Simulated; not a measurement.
A first try at a phonon calculation by linear response of HgTe, space group Cmcm, using the program through its Python package.

The script, `dfpt_hgte.py`:
```python
"""DFPT phonons of HgTe."""

from pathlib import Path

import dft as az
import numpy as np

lattice = az.Lattice.of(
    [2.99252, -3.46693, 0.0],
    [2.99252, 3.46693, 0.0],
    [0.0, 0.0, 5.79816],
)
sites = [
    ("Hg", [0.34305, 0.65695, 0.75]),
    ("Hg", [0.65695, 0.34305, 0.25]),
    ("Te", [0.78481, 0.21519, 0.75]),
    ("Te", [0.21519, 0.78481, 0.25]),
]
hgte = az.Crystal(lattice=lattice)
for symbol, position in sites:
    hgte = hgte.atom(symbol, position)

base = (
    hgte.calculation()
    .functional("PBEsol")
    .pseudopotentials("paw")
    .occupations(az.OccupationsMethod.FIXED)
    .kpoints(4, 4, 4)
    .phonons("dfpt", points=[(0, 0, 0), (0.5, 0, 0.5)])
)
res = base.run(threads=1, pin="off", runs_dir="runs")
ph = res.phonons

for q in ph.qpoints:
    print("q =", np.round(q.q_frac, 3), "1/cm:", " ".join(f"{w:.1f}" for w in q.omega_inv_cm))
```

Running `python dfpt_hgte.py` prints:
```text
DeckWarning: basis.ecutwfc = 420 eV, auto-derived from the records' recommended cutoffs: set by Hg (normal level)
RunWarning: iter 1: σ=0 fill of 36 bands saw a band overlap (occupied 10.4514 eV > unoccupied 8.3637 eV) — on an unconverged iterate often a transient of an unconverged empty band; one that stands at the close is told there (band_overlap_at_count); if the run fails to converge, the spectrum is likely genuinely metallic at σ=0 — use a smearing of finite width or the tetrahedron method (which not every kind of run takes: see the entry of scf.occupations.method in the input reference), with at least one empty band (raise scf.n_extra_bands, or leave it out; where the count is already the smallest k-point's plane-wave count, raise basis.ecutwfc first)
RunWarning: the bands overlap at the fill by count (36 filled at each k-point of a channel): the highest filled level, 10.445750 eV at k-index 11, stands 2.0801 eV over the lowest empty one, 8.365692 eV at k-index 18, so that a fill of the lowest levels lies lower and no gap is reported. A metal, or a carrier in a host's bands, wants a smearing of finite width or the tetrahedron method (`scf.occupations.method`). A defect's level that its images broaden is meant whole, and this fill is then the right one; a shifted mesh or single k-points narrow the overlap
RunWarning: the bands of the NSCF response pass on 21 k-points overlap at the fill by count (36 filled at each k-point of a channel): the highest filled level, 10.445750 eV at k-index 11, stands 2.0801 eV over the lowest empty one, 8.365692 eV at k-index 18, so that a fill of the lowest levels lies lower and no gap is reported. A metal, or a carrier in a host's bands, wants a smearing of finite width or the tetrahedron method (`scf.occupations.method`). A defect's level that its images broaden is meant whole, and this fill is then the right one; a shifted mesh or single k-points narrow the overlap
Traceback (most recent call last):
  File "dfpt_hgte.py", line 31, in <module>
    res = base.run(threads=1, pin="off", runs_dir="runs")
  ...
dft.StepError: the response at this wavevector couples the highest filled band at k = (0, 0, 0) + q (solve channel 0), 10.333924 eV, to an empty band under it a wavevector away, 9.722361 eV, and its solver takes only pairs whose filled levels lie under their empty ones. Fill the bands by a smearing (scf.occupations.method), at a wavevector that carries the k mesh onto itself
The harmonic force constants that this run solved are whole in runs//results/second_order_force_constants.tsv
The last result that the run could keep is in <dir> where next_state_free_energy_ev on a file's second line is a number, the run has left its state, where lower_state_in_no_save there is true it has gone on to a lower one that no save has, where lower_state_not_kept there is true it has shown a lower one that it does not keep, where withdrawn there is true it has taken that telling back, where relaxation_convergence_pending there is true the relaxation had not been seen to end on it, where checkpoint_pending there is true a resume need not go on from it, and where ended_on there is non_converged, with further_exchange_loops ahead (goes_on_to, as later_telling there has it, where it stands), the run gives no result, that one neither; one whose goes_on_to is unconverged_end is of a structure not shown to be relaxed.
```
(Warnings from the package without file and line, repeats left out; library frames cut from the traceback.)

What is wrong, and how is it mended?

The fault: fixed occupations, though the bands overlap at this level of theory. The change:

```diff
--- before
+++ after
@@ -26,3 +26,3 @@
     .pseudopotentials("paw")
-    .occupations(az.OccupationsMethod.FIXED)
+    .occupations("fermi_dirac", width=0.1)
     .kpoints(4, 4, 4)
```

The mended script runs so:

```console
$ python dfpt_hgte.py
DeckWarning: basis.ecutwfc = 420 eV, auto-derived from the records' recommended cutoffs: set by Hg (normal level)
q = [0. 0. 0.] 1/cm: -0.0 -0.0 0.0 29.9 30.2 40.4 55.0 65.5 67.5 80.5 98.4 101.2
q = [0.5 0.  0.5] 1/cm: -64.8 -64.8 26.3 26.3 41.5 41.5 69.8 69.8 78.0 78.0 89.8 89.8
```
(Warnings from the package without file and line.)

Notes:
- The cell isn't relaxed first, so the values belong to this volume.
- For a metal this k-point mesh is coarse: on a finer one energies can move by several to tens of meV an atom and pressures by half a GPa or more, differences at one mesh by less.
- A negative frequency stands for an imaginary mode.
- Spin-orbit coupling, which matters for elements this heavy, is left out.
- The structure comes from a database of computed cells and needn't be a stable or known phase.
- The structure is taken as given; imaginary modes can come from an unrelaxed or unstable start.
- Timing: 2.6 min on 1 thread of Arm Neoverse V2, on a shared host, peak memory 0.83 GiB.

(Lines on the test bed's own set-up are left out of the output.)
